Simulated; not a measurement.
# Rb4As: a trial structure relaxed, part 2 of 3

The task: take a trial cell of Rb4As to zero force and stress.

DFT PBE, scalar-relativistic, plane waves, PAW. Earlier steps stand in the parts before.

**3. A loose first relaxation**

input.yaml reads:

```yaml
crystal:
  lattice:
    - [5.75760243, 0.0, 0.0]
    - [0.0, 5.75760243, 0.0]
    - [0.0, 0.0, 5.75760243]
  atoms:
    - { symbol: Rb, position: [0.5, 0.0, 0.0] }
    - { symbol: Rb, position: [0.0, 0.5, 0.0] }
    - { symbol: Rb, position: [0.0, 0.0, 0.5] }
    - { symbol: Rb, position: [0.5, 0.5, 0.5] }
    - { symbol: As, position: [0.0, 0.0, 0.0] }
basis:
  ecutwfc: 420
kpoints:
  mp_grid: { grid: [4, 4, 4] }
hamiltonian:
  xc: pbe
scf:
  occupations: { method: gaussian, width: 0.1 }
  lower_state_search: "off"
output:
  forces: true
  stress: true
  eigenvalues: true
relax:
  adjacent_minimum: "off"
  f_tol: 0.04
  max_steps: 70
  cell: { stress_tol: 0.4 }
```

The run is started by

```sh
> dft run input.yaml --threads 1 --pin off --max-ram 2048MiB --backend cpu --events-out ev --progress --plain --runs-dir out
```

Output:

```text
Warning: RAYON_NUM_THREADS=1 ignored (pool sized by the plan → 1); use --threads N
Engine: dft, aarch64-unknown-linux-gnu
Pseudopotentials: kind: paw
Pseudopotential: Rb, paw, valence charge 9, recommended cutoff 420 eV (normal), Rb.paw
Pseudopotential: As, paw, valence charge 15, recommended cutoff 420 eV (normal), As.paw
Functional definition: PBE
  parameter kappa = 0.804
  parameter beta = 0.06672455060314922
  exchange = pbe_x(kappa = kappa, mu = beta*pi^2/3)
  correlation = pbe_c(beta = beta)
Crystal: 5 atoms, lattice volume = 190.864 Å³
Basis set: ecut = 420 eV, 3743 PW (Γ), exchange–correlation on 80×80×80 points (8 copies of the dense FFT grid, shifted against one another)
Bands: 31, of which v1, the nominal top of the filled ones, is band 26 counted from 1 (25 counted from 0)
Symmetry: 48 space group operations
Space group: Pm-3m (ITA 221), of the structure as read, at distance tolerance 5.8e-5 Å
k-points: 10 of 64
Non-local potential: Rb, projectors of the file, l = 0: 3, l = 1: 2, l = 2: 2
Non-local potential: As, projectors of the file, l = 0: 2, l = 1: 2, l = 2: 3, l = 3: 1
PAW form: soft (Blöchl's): semilocal exchange-correlation on the pseudo side does not see the compensation charge
PAW one-centre angular grid: Rb, 110 points (default); XC on 64 Gauss nodes
PAW one-centre angular grid: As, 590 points (default); XC on 64 Gauss nodes
Initial density: superposition of atomic densities (neutral atoms: chi_scale 0, normalization atom), corrected by the library's trained network
Initial wavefunctions: pseudopotential atomic-orbital guess
Functional: x = pbe(κ = 0.804, μ = 0.2195149727645171), c = pbe(β = 0.06672455060314922)
SCF iter   1: F=—  HF=-17922.851596 eV  |F-HF|=—  |Δ(HF+E_count)|=         —  Δρ=8.84e-3  dr2=7.71e-1  ethr=1.77e-3  ⟨swp⟩=8.6  Hψ=1421  notcnv=0
preconditioner: auto → Kerker (q_TF=auto, 2.190 Å⁻¹)  [metal: Δε(μ)=0.039 eV  Ē_g=11.259 eV  σ=0.100 eV  W_gap=0.21  n_scr=32 (ndim 8)  ℏωp=15.4 eV  f_vac=0.000  D(μ)=6.04/eV (n_scr^D=32)]
SCF iter   2: F=—  HF=-17922.769400 eV  |F-HF|=—  |Δ(HF+E_count)|=   8.22e-2  Δρ=1.53e-3  dr2=1.46e-2  ethr=1.51e-3  ⟨swp⟩=1.6  Hψ=402  notcnv=0  defer=2
preconditioner: auto → Resta (q_TF=auto, 2.190 Å⁻¹)  ε∞=2.9  [insulator: Δε(μ)=0.120 eV  Ē_g=11.199 eV  σ=0.100 eV  W_gap=0.51  n_scr=32 (ndim 8)  ℏωp=15.4 eV  f_vac=0.000  D(μ)=6.52/eV (n_scr^D=56)  ε∞_Penn≈2.9]
SCF iter   3: F=—  HF=-17922.765696 eV  |F-HF|=—  |Δ(HF+E_count)|=   3.70e-3  Δρ=1.03e-3  dr2=2.01e-3  ethr=2.87e-5  ⟨swp⟩=2.0  Hψ=566  notcnv=0  defer=4
SCF iter   4: F=—  HF=-17922.765715 eV  |F-HF|=—  |Δ(HF+E_count)|=   1.92e-5  Δρ=5.16e-4  dr2=5.89e-4  ethr=3.95e-6  ⟨swp⟩=1.4  Hψ=309  notcnv=0  defer=4
SCF iter   5: F=—  HF=-17922.765756 eV  |F-HF|=—  |Δ(HF+E_count)|=   4.13e-5  Δρ=7.85e-5  dr2=1.36e-5  ethr=1.15e-6  ⟨swp⟩=2.0  Hψ=357  notcnv=0  defer=4
SCF iter   6: F=—  HF=-17922.765826 eV  |F-HF|=—  |Δ(HF+E_count)|=   7.00e-5  Δρ=1.74e-5  dr2=5.05e-7  ethr=2.66e-8  ⟨swp⟩=2.0  Hψ=565  notcnv=0  defer=4
SCF iter   7: F=—  HF=-17922.765826 eV  |F-HF|=—  |Δ(HF+E_count)|=   8.73e-7  Δρ=5.68e-6  dr2=1.87e-7  ethr=1.96e-10  ⟨swp⟩=9.6  Hψ=1730  notcnv=0
SCF iter   8: F=-17922.765826 eV  HF=-17922.765826 eV  |F-HF|=1.06e-8  |Δ(HF+E_count)|=   8.53e-9  Δρ=1.04e-6  dr2=2.86e-9  ethr=1.96e-10  ⟨swp⟩=4.0  Hψ=898  notcnv=0
SCF 1 converged in 8 iterations: F = -17922.765826 eV  dr2 = 2.86e-9
relax step   1: F+E_penalty+E_count = -17922.76582556 eV  Δ(F+E_penalty+E_count) = +0.000e0 eV  max|allowed force component| = 1.726e-29 eV/Å  Δτ_max = 0.0000 Å  P = +11.320 GPa  Ω = 190.864 Å³  (8 SCF iters, dr2 threshold 1.00e-7 eV, accepted)
Crystal: 5 atoms, lattice volume = 220.161 Å³
Basis set: ecut = 420 eV, 4337 PW (Γ), exchange–correlation on 80×80×80 points (8 copies of the dense FFT grid, shifted against one another)
Initial density: handed on by an earlier stage of this run
Initial wavefunctions: those handed on with the density
iter 1 solved again at ethr=2.07e-5 eV; its pass at ethr=3.10e-3 eV (dr2=1.06e-2 eV) is discarded
SCF iter   1: F=—  HF=-17924.348127 eV  |F-HF|=—  |Δ(HF+E_count)|=         —  Δρ=2.24e-3  dr2=1.24e-2  ethr=2.07e-5  ⟨swp⟩=2.0  Hψ=1887  notcnv=0
preconditioner: auto → Kerker (q_TF=auto, 2.138 Å⁻¹)  [metal: Δε(μ)=0.024 eV  Ē_g=11.176 eV  σ=0.100 eV  W_gap=0.13  n_scr=32 (ndim 8)  ℏωp=14.4 eV  f_vac=0.000  D(μ)=8.80/eV (n_scr^D=80)]
SCF iter   2: F=—  HF=-17924.345517 eV  |F-HF|=—  |Δ(HF+E_count)|=   2.61e-3  Δρ=1.30e-3  dr2=3.72e-3  ethr=2.07e-5  ⟨swp⟩=1.9  Hψ=327  notcnv=0
SCF iter   3: F=—  HF=-17924.344298 eV  |F-HF|=—  |Δ(HF+E_count)|=   1.22e-3  Δρ=2.66e-4  dr2=1.69e-4  ethr=7.30e-6  ⟨swp⟩=2.0  Hψ=564  notcnv=0
SCF iter   4: F=—  HF=-17924.344240 eV  |F-HF|=—  |Δ(HF+E_count)|=   5.81e-5  Δρ=9.24e-5  dr2=2.04e-5  ethr=3.30e-7  ⟨swp⟩=2.0  Hψ=565  notcnv=0
SCF iter   5: F=—  HF=-17924.344250 eV  |F-HF|=—  |Δ(HF+E_count)|=   1.00e-5  Δρ=5.17e-5  dr2=1.34e-5  ethr=3.99e-8  ⟨swp⟩=2.0  Hψ=565  notcnv=0
SCF iter   6: F=—  HF=-17924.344256 eV  |F-HF|=—  |Δ(HF+E_count)|=   5.89e-6  Δρ=2.08e-5  dr2=2.85e-6  ethr=2.62e-8  ⟨swp⟩=2.0  Hψ=339  notcnv=0
SCF iter   7: F=-17924.344257 eV  HF=-17924.344257 eV  |F-HF|=2.08e-9  |Δ(HF+E_count)|=   8.05e-7  Δρ=4.06e-6  dr2=8.80e-8  ethr=9.80e-10  ⟨swp⟩=4.3  Hψ=1512  notcnv=0
SCF 2 converged in 7 iterations: F = -17924.344257 eV  dr2 = 8.80e-8
relax step   2: F+E_penalty+E_count = -17924.34425670 eV  Δ(F+E_penalty+E_count) = -1.578e0 eV  max|allowed force component| = 6.265e-30 eV/Å  Δτ_max = 0.0000 Å  P = +6.422 GPa  Ω = 220.161 Å³  energy of the carried Pulay correction = -5.468e-4 eV  (7 SCF iters, dr2 threshold 5.00e-7 eV, accepted)
Crystal: 5 atoms, lattice volume = 252.312 Å³
Basis set: ecut = 420 eV, 4945 PW (Γ), exchange–correlation on 80×80×80 points (8 copies of the dense FFT grid, shifted against one another)
iter 1 solved again at ethr=2.18e-5 eV; its pass at ethr=3.10e-3 eV (dr2=1.11e-2 eV) is discarded
SCF iter   1: F=—  HF=-17925.303035 eV  |F-HF|=—  |Δ(HF+E_count)|=         —  Δρ=2.03e-3  dr2=1.11e-2  ethr=2.18e-5  ⟨swp⟩=2.2  Hψ=1980  notcnv=0
preconditioner: auto → Kerker (q_TF=auto, 2.090 Å⁻¹)  [metal: Δε(μ)=0.009 eV  Ē_g=10.155 eV  σ=0.100 eV  W_gap=0.05  n_scr=32 (ndim 8)  ℏωp=12.1 eV  f_vac=0.000  D(μ)=10.34/eV (n_scr^D=80)]
SCF iter   2: F=—  HF=-17925.300689 eV  |F-HF|=—  |Δ(HF+E_count)|=   2.35e-3  Δρ=1.22e-3  dr2=4.54e-3  ethr=2.18e-5  ⟨swp⟩=1.8  Hψ=326  notcnv=0
SCF iter   3: F=—  HF=-17925.299318 eV  |F-HF|=—  |Δ(HF+E_count)|=   1.37e-3  Δρ=2.10e-4  dr2=2.39e-4  ethr=8.90e-6  ⟨swp⟩=2.0  Hψ=569  notcnv=0
SCF iter   4: F=—  HF=-17925.299210 eV  |F-HF|=—  |Δ(HF+E_count)|=   1.08e-4  Δρ=8.55e-5  dr2=3.79e-5  ethr=4.68e-7  ⟨swp⟩=2.0  Hψ=569  notcnv=0
SCF iter   5: F=—  HF=-17925.299207 eV  |F-HF|=—  |Δ(HF+E_count)|=   3.02e-6  Δρ=4.25e-5  dr2=6.97e-6  ethr=7.43e-8  ⟨swp⟩=2.0  Hψ=569  notcnv=0
SCF iter   6: F=-17925.299209 eV  HF=-17925.299209 eV  |F-HF|=1.24e-7  |Δ(HF+E_count)|=   1.89e-6  Δρ=8.99e-6  dr2=4.25e-7  ethr=9.80e-10  ⟨swp⟩=7.1  Hψ=1727  notcnv=0
SCF 3 converged in 6 iterations: F = -17925.299209 eV  dr2 = 4.25e-7
relax step   3: F+E_penalty+E_count = -17925.29920883 eV  Δ(F+E_penalty+E_count) = -9.550e-1 eV  max|allowed force component| = 3.254e-30 eV/Å  Δτ_max = 0.0000 Å  P = +3.373 GPa  Ω = 252.312 Å³  energy of the carried Pulay correction = -1.064e-3 eV  (6 SCF iters, dr2 threshold 5.00e-7 eV, accepted)
Crystal: 5 atoms, lattice volume = 287.450 Å³
Basis set: ecut = 420 eV, 5575 PW (Γ), exchange–correlation on 80×80×80 points (8 copies of the dense FFT grid, shifted against one another)
iter 1 solved again at ethr=3.21e-5 eV; its pass at ethr=3.10e-3 eV (dr2=1.63e-2 eV) is discarded
SCF iter   1: F=—  HF=-17925.805047 eV  |F-HF|=—  |Δ(HF+E_count)|=         —  Δρ=1.94e-3  dr2=1.59e-2  ethr=3.21e-5  ⟨swp⟩=2.1  Hψ=1854  notcnv=0
preconditioner: auto → Kerker (q_TF=auto, 2.045 Å⁻¹)  [metal: Δε(μ)=0.027 eV  Ē_g=2.167 eV  σ=0.100 eV  W_gap=0.15  n_scr=32 (ndim 8)  ℏωp=5.8 eV  f_vac=0.000  D(μ)=9.62/eV (n_scr^D=80)]
SCF iter   2: F=—  HF=-17925.802034 eV  |F-HF|=—  |Δ(HF+E_count)|=   3.01e-3  Δρ=1.22e-3  dr2=8.79e-3  ethr=3.12e-5  ⟨swp⟩=1.0  Hψ=310  notcnv=0
SCF iter   3: F=—  HF=-17925.799473 eV  |F-HF|=—  |Δ(HF+E_count)|=   2.56e-3  Δρ=2.34e-4  dr2=8.84e-4  ethr=1.72e-5  ⟨swp⟩=2.0  Hψ=358  notcnv=0
SCF iter   4: F=—  HF=-17925.799443 eV  |F-HF|=—  |Δ(HF+E_count)|=   3.02e-5  Δρ=1.06e-4  dr2=1.06e-4  ethr=1.73e-6  ⟨swp⟩=2.1  Hψ=539  notcnv=0
SCF iter   5: F=—  HF=-17925.799614 eV  |F-HF|=—  |Δ(HF+E_count)|=   1.71e-4  Δρ=7.15e-5  dr2=5.43e-5  ethr=2.08e-7  ⟨swp⟩=2.1  Hψ=569  notcnv=0
SCF iter   6: F=—  HF=-17925.799608 eV  |F-HF|=—  |Δ(HF+E_count)|=   6.41e-6  Δρ=2.07e-5  dr2=2.84e-6  ethr=1.07e-7  ⟨swp⟩=2.2  Hψ=397  notcnv=0
SCF iter   7: F=-17925.799609 eV  HF=-17925.799609 eV  |F-HF|=9.32e-8  |Δ(HF+E_count)|=   1.33e-6  Δρ=6.86e-6  dr2=2.92e-7  ethr=9.80e-10  ⟨swp⟩=6.6  Hψ=1783  notcnv=0
SCF 4 converged in 7 iterations: F = -17925.799609 eV  dr2 = 2.92e-7
relax step   4: F+E_penalty+E_count = -17925.79960894 eV  Δ(F+E_penalty+E_count) = -5.004e-1 eV  max|allowed force component| = 4.342e-30 eV/Å  Δτ_max = 0.0000 Å  P = +1.350 GPa  Ω = 287.450 Å³  energy of the carried Pulay correction = -1.552e-3 eV  (7 SCF iters, dr2 threshold 5.00e-7 eV, accepted)
Crystal: 5 atoms, lattice volume = 326.731 Å³
Basis set: ecut = 420 eV, 6403 PW (Γ), exchange–correlation on 80×80×80 points (8 copies of the dense FFT grid, shifted against one another)
iter 1 solved again at ethr=4.59e-5 eV; its pass at ethr=3.10e-3 eV (dr2=2.34e-2 eV) is discarded
SCF iter   1: F=—  HF=-17925.944408 eV  |F-HF|=—  |Δ(HF+E_count)|=         —  Δρ=1.99e-3  dr2=2.29e-2  ethr=4.59e-5  ⟨swp⟩=1.7  Hψ=1784  notcnv=0
preconditioner: auto → Kerker (q_TF=auto, 2.002 Å⁻¹)  [metal: Δε(μ)=0.016 eV  Ē_g=2.060 eV  σ=0.100 eV  W_gap=0.09  n_scr=32 (ndim 8)  ℏωp=5.4 eV  f_vac=0.006  D(μ)=8.45/eV (n_scr^D=56)]
SCF iter   2: F=—  HF=-17925.939307 eV  |F-HF|=—  |Δ(HF+E_count)|=   5.10e-3  Δρ=1.23e-3  dr2=1.70e-2  ethr=4.49e-5  ⟨swp⟩=2.0  Hψ=540  notcnv=0
SCF iter   3: F=—  HF=-17925.936353 eV  |F-HF|=—  |Δ(HF+E_count)|=   2.95e-3  Δρ=6.51e-4  dr2=6.73e-3  ethr=3.34e-5  ⟨swp⟩=1.0  Hψ=310  notcnv=0
SCF iter   4: F=—  HF=-17925.935123 eV  |F-HF|=—  |Δ(HF+E_count)|=   1.23e-3  Δρ=2.60e-4  dr2=1.48e-3  ethr=1.32e-5  ⟨swp⟩=2.0  Hψ=359  notcnv=0
SCF iter   5: F=—  HF=-17925.935006 eV  |F-HF|=—  |Δ(HF+E_count)|=   1.16e-4  Δρ=1.30e-4  dr2=1.77e-4  ethr=2.90e-6  ⟨swp⟩=2.1  Hψ=564  notcnv=0
SCF iter   6: F=—  HF=-17925.935278 eV  |F-HF|=—  |Δ(HF+E_count)|=   2.72e-4  Δρ=4.05e-5  dr2=1.66e-5  ethr=3.48e-7  ⟨swp⟩=2.0  Hψ=570  notcnv=0
SCF iter   7: F=—  HF=-17925.935282 eV  |F-HF|=—  |Δ(HF+E_count)|=   4.07e-6  Δρ=1.47e-5  dr2=1.91e-6  ethr=3.25e-8  ⟨swp⟩=2.0  Hψ=569  notcnv=0
SCF iter   8: F=-17925.935283 eV  HF=-17925.935283 eV  |F-HF|=3.68e-8  |Δ(HF+E_count)|=   1.23e-6  Δρ=3.85e-6  dr2=1.44e-7  ethr=9.80e-10  ⟨swp⟩=8.8  Hψ=1624  notcnv=0
SCF 5 converged in 8 iterations: F = -17925.935283 eV  dr2 = 1.44e-7
relax step   5: F+E_penalty+E_count = -17925.93528327 eV  Δ(F+E_penalty+E_count) = -1.357e-1 eV  max|allowed force component| = 4.227e-30 eV/Å  Δτ_max = 0.0000 Å  P = -0.155 GPa  Ω = 326.731 Å³  energy of the carried Pulay correction = -2.022e-3 eV  (8 SCF iters, dr2 threshold 5.00e-7 eV, accepted)
Basis set: ecut = 420 eV, 6403 PW (Γ), exchange–correlation on 96×96×96 points (8 copies of the dense FFT grid, shifted against one another)
Initial wavefunctions: pseudopotential atomic-orbital guess (no wavefunctions were taken with the density)
iter 1 solved again at ethr=3.21e-7 eV; its pass at ethr=3.10e-3 eV (dr2=1.64e-4 eV) is discarded
SCF iter   1: F=—  HF=-17926.021827 eV  |F-HF|=—  |Δ(HF+E_count)|=         —  Δρ=4.57e-4  dr2=1.86e-4  ethr=3.21e-7  ⟨swp⟩=4.0  Hψ=2286  notcnv=0
preconditioner: auto → Kerker (q_TF=auto, 2.002 Å⁻¹)  [metal: Δε(μ)=0.029 eV  Ē_g=2.069 eV  σ=0.100 eV  W_gap=0.16  n_scr=32 (ndim 8)  ℏωp=5.4 eV  f_vac=0.000  D(μ)=7.82/eV (n_scr^D=56)]
SCF iter   2: F=—  HF=-17926.019058 eV  |F-HF|=—  |Δ(HF+E_count)|=   2.77e-3  Δρ=4.11e-4  dr2=1.18e-3  ethr=3.21e-7  ⟨swp⟩=3.0  Hψ=633  notcnv=0
SCF iter   3: F=—  HF=-17926.018991 eV  |F-HF|=—  |Δ(HF+E_count)|=   6.69e-5  Δρ=2.25e-4  dr2=8.91e-5  ethr=3.21e-7  ⟨swp⟩=2.1  Hψ=405  notcnv=0
SCF iter   4: F=—  HF=-17926.019023 eV  |F-HF|=—  |Δ(HF+E_count)|=   3.25e-5  Δρ=8.51e-5  dr2=1.54e-5  ethr=1.75e-7  ⟨swp⟩=1.6  Hψ=322  notcnv=0
SCF iter   5: F=—  HF=-17926.019028 eV  |F-HF|=—  |Δ(HF+E_count)|=   4.61e-6  Δρ=6.03e-6  dr2=2.10e-7  ethr=3.02e-8  ⟨swp⟩=2.2  Hψ=564  notcnv=0
SCF iter   6: F=—  HF=-17926.019043 eV  |F-HF|=—  |Δ(HF+E_count)|=   1.54e-5  Δρ=1.34e-6  dr2=4.46e-8  ethr=4.12e-10  ⟨swp⟩=2.1  Hψ=568  notcnv=0
SCF iter   7: F=—  HF=-17926.019043 eV  |F-HF|=—  |Δ(HF+E_count)|=   2.60e-9  Δρ=5.14e-7  dr2=5.70e-9  ethr=8.74e-11  ⟨swp⟩=1.3  Hψ=313  notcnv=0
SCF iter   8: F=-17926.019043 eV  HF=-17926.019043 eV  |F-HF|=6.55e-11  |Δ(HF+E_count)|=  1.09e-10  Δρ=1.49e-7  dr2=2.12e-10  ethr=6.27e-12  ⟨swp⟩=4.6  Hψ=1058  notcnv=0
SCF 6 converged in 8 iterations: F = -17926.019043 eV  dr2 = 2.12e-10
relax step   6: F+E_penalty+E_count = -17926.01904345 eV  Δ(F+E_penalty+E_count) = -8.376e-2 eV  max|allowed force component| = 1.770e-30 eV/Å  Δτ_max = 0.0000 Å  P = +0.257 GPa  Ω = 326.731 Å³  stress off target by 2.57e-1 GPa  SCF on the basis re-selected at this cell (its energy is not comparable with the rows above)  (8 SCF iters)
basis re-selected at this cell: Δ(F+E_penalty+E_count) = -8.376e-2 eV, ΔP = +0.411 GPa vs the last step (what re-selecting the basis moved, of the pressure what is left beyond the Pulay correction that the steps carried, after the strain that the cell walked since its last selection, with what the two solves' SCF thresholds leave and, on support functions, any second-order correction that the steps lacked; it is no measure of the basis error at this ecutwfc). The dense FFT grid was sized anew with the basis: this SCF ran on 48×48×48 points, the steps before it on 40×40×40, so part of this shift can come from that change (see relax.cell in the input reference). This SCF's stress stands 2.57e-1 GPa from its target on what of the cell is left free (relax.cell.stress_tol is 4.00e-1 GPa) and its largest allowed force component is 1.77e-30 eV/Å (relax.f_tol is 4.00e-2 eV/Å): within both
SCF converged after 8 iterations
Free energy (F): -17926.019043 eV
Harris-Foulkes:  -17926.019043 eV  (|F-HF|=6.55e-11)
Internal energy: -17925.979656 eV  (E = F + TS)
E sigma→0 (E₀):  -17925.999350 eV
Entropy (-TS):   -0.039387 eV (-7.877 meV/atom)
Fermi energy:    2.752239 eV
--- Per-component energies (eV) ---
  E_band       = -741.287667
  E_kinetic    = 869.331205
  E_local      = -5674.991031  (includes V_loc(G=0)·N_el)
  E_nonlocal   = 23.201990
  E_hartree    = 2289.817678
  E_xc         = -598.516688
  E_vxc        = -622.832025  (∫ρ·V_xc dr)
  E_paw        = -12307.066791  (= ΣΔE_a)
  E_vpaw       = 84.366950  (= ΣTr[D̂ρ^β])
  E_aug_tail   = 0.000004  (compensation charges beyond the density's cutoff)
  E_ewald      = -2527.756022
  E_smearing   = -0.039387  (= −TS)
  E_closure    = 0.000000  (closes the sum)
  Σ components = -17926.019043   (vs F -17926.019043, Δ=0.00e0)
--- Forces (eV/Å), atoms counted from 1 ---
  atom   1  Rb    -0.00000000     0.00000000    -0.00000000
  atom   2  Rb     0.00000000    -0.00000000     0.00000000
  atom   3  Rb     0.00000000     0.00000000    -0.00000000
  atom   4  Rb     0.00000000     0.00000000    -0.00000000
  atom   5  As    -0.00000000    -0.00000000    -0.00000000
  max |Σ_I F_I| component: 3.71e-30 eV/Å
--- Stress (GPa, compression-positive) ---
        0.256552       0.000000       0.000000
        0.000000       0.256552      -0.000000
        0.000000      -0.000000       0.256552
  P = ⅓ Tr σ = 0.2566 GPa (2.566 kbar)
--- Band table (eV; the first three rows and the last of 10) ---
  k-point 0: bands = ["-31.2206", "-31.2206", "-31.2168", "-31.2168", "-31.2168", "-26.6106", "-25.0325", "-25.0253", "-25.0253", "-10.6911", "-10.6911", "-10.6911", "-9.2544", "-9.2544", "-9.2544", "-9.2287", "-9.2287", "-9.2287", "-8.9869", "-8.9869", "-8.9869", "-5.9811", "1.4104", "2.6460", "2.6460", "2.6460", "3.6783", "3.6783", "4.9522", "4.9522", "4.9522"]
  k-point 1: bands = ["-31.2206", "-31.2205", "-31.2168", "-31.2168", "-31.2168", "-26.6106", "-25.0316", "-25.0262", "-25.0253", "-10.6912", "-10.6908", "-10.6908", "-9.2518", "-9.2498", "-9.2498", "-9.2312", "-9.2312", "-9.2296", "-9.0138", "-8.9895", "-8.9895", "-5.9138", "1.4976", "2.4308", "2.6157", "2.6157", "3.5734", "3.8855", "4.8716", "4.8716", "5.1144"]
  k-point 2: bands = ["-31.2206", "-31.2205", "-31.2168", "-31.2168", "-31.2168", "-26.6106", "-25.0301", "-25.0277", "-25.0253", "-10.6913", "-10.6905", "-10.6905", "-9.2484", "-9.2427", "-9.2427", "-9.2362", "-9.2362", "-9.2304", "-9.0408", "-8.9921", "-8.9921", "-5.8457", "1.4832", "2.5863", "2.5863", "2.7355", "2.8760", "4.1787", "4.8123", "4.8123", "5.4555"]
  k-point 9: bands = ["-31.2205", "-31.2205", "-31.2168", "-31.2168", "-31.2168", "-26.6106", "-25.0277", "-25.0277", "-25.0277", "-10.6928", "-10.6928", "-10.6928", "-9.2778", "-9.2778", "-9.2778", "-9.2214", "-9.1962", "-9.1962", "-9.1962", "-8.9395", "-8.9395", "-5.5971", "1.7675", "1.7675", "1.7675", "3.0529", "3.8497", "3.8497", "3.8497", "4.6220", "4.6220"]
--- Relaxed structure (5 steps of the walk, 5 accepted, 1 SCFs on fresh bases) ---
  F+E_penalty+E_count = -17926.01904345 eV   max|allowed force component| = 1.770e-30 eV/Å   (the final SCF, on the basis selected at the relaxed cell)
  cell:  # Å, volume = 326.7314 Å³
    - [6.8875319068875, -2.5759313006179273e-33, 3.081487911019579e-33]
    - [-2.5759313006179273e-33, 6.8875319068875, 0.0]
    - [2.054325274013053e-33, 0.0, 6.8875319068875]
  atoms:
    - { symbol: Rb, position: [0.5, 1.3937586345342826e-37, 6.968793173382368e-38] }
    - { symbol: Rb, position: [6.550665582798298e-36, 0.5, 6.968793173350924e-38] }
    - { symbol: Rb, position: [8.641303534750359e-36, 1.881574156753332e-36, 0.5] }
    - { symbol: Rb, position: [0.5, 0.5, 0.5] }
    - { symbol: As, position: [-9.407870783730591e-37, 1.3937586345267863e-37, 6.968793172907259e-38] }
```

Run time: 25 s. Hardware: 1 thread of Arm Neoverse V2, shared host; peak memory 0.49 GiB.

Relaxation path:

| step | E - E(step 1) (eV/cell) | largest force component (eV/Å) | pressure (GPa) | volume (Å³) |
| --- | --- | --- | --- | --- |
| 1 | 0.0000 | 0.0000 | 11.32 | 190.86 |
| 2 | -1.5784 | 0.0000 | 6.42 | 220.16 |
| 3 | -2.5334 | 0.0000 | 3.37 | 252.31 |
| 4 | -3.0338 | 0.0000 | 1.35 | 287.45 |
| 5 | -3.1695 | 0.0000 | -0.15 | 326.73 |
| 6 | -3.2532 | 0.0000 | 0.26 | 326.73 |

Step 1 is the start. Step 6 repeats the geometry before it on a plane-wave basis chosen anew for that cell, so its energy need not be comparable with the rows above.

|  | before | after | change |
| --- | --- | --- | --- |
| a (Å) | 5.758 | 6.888 | +19.6 % |
| b (Å) | 5.758 | 6.888 | +19.6 % |
| c (Å) | 5.758 | 6.888 | +19.6 % |
| volume (Å³/atom) | 38.17 | 65.35 | +71.2 % |
| shortest distance (Å) | 2.879 | 3.444 | +19.6 % |
| space group (0.01 Å) | Pm-3m | Pm-3m | same |

Forces and stress were held to the start's 48 operations: a distortion of lower symmetry was not tested.

(Part 2 of 3 ends here.)
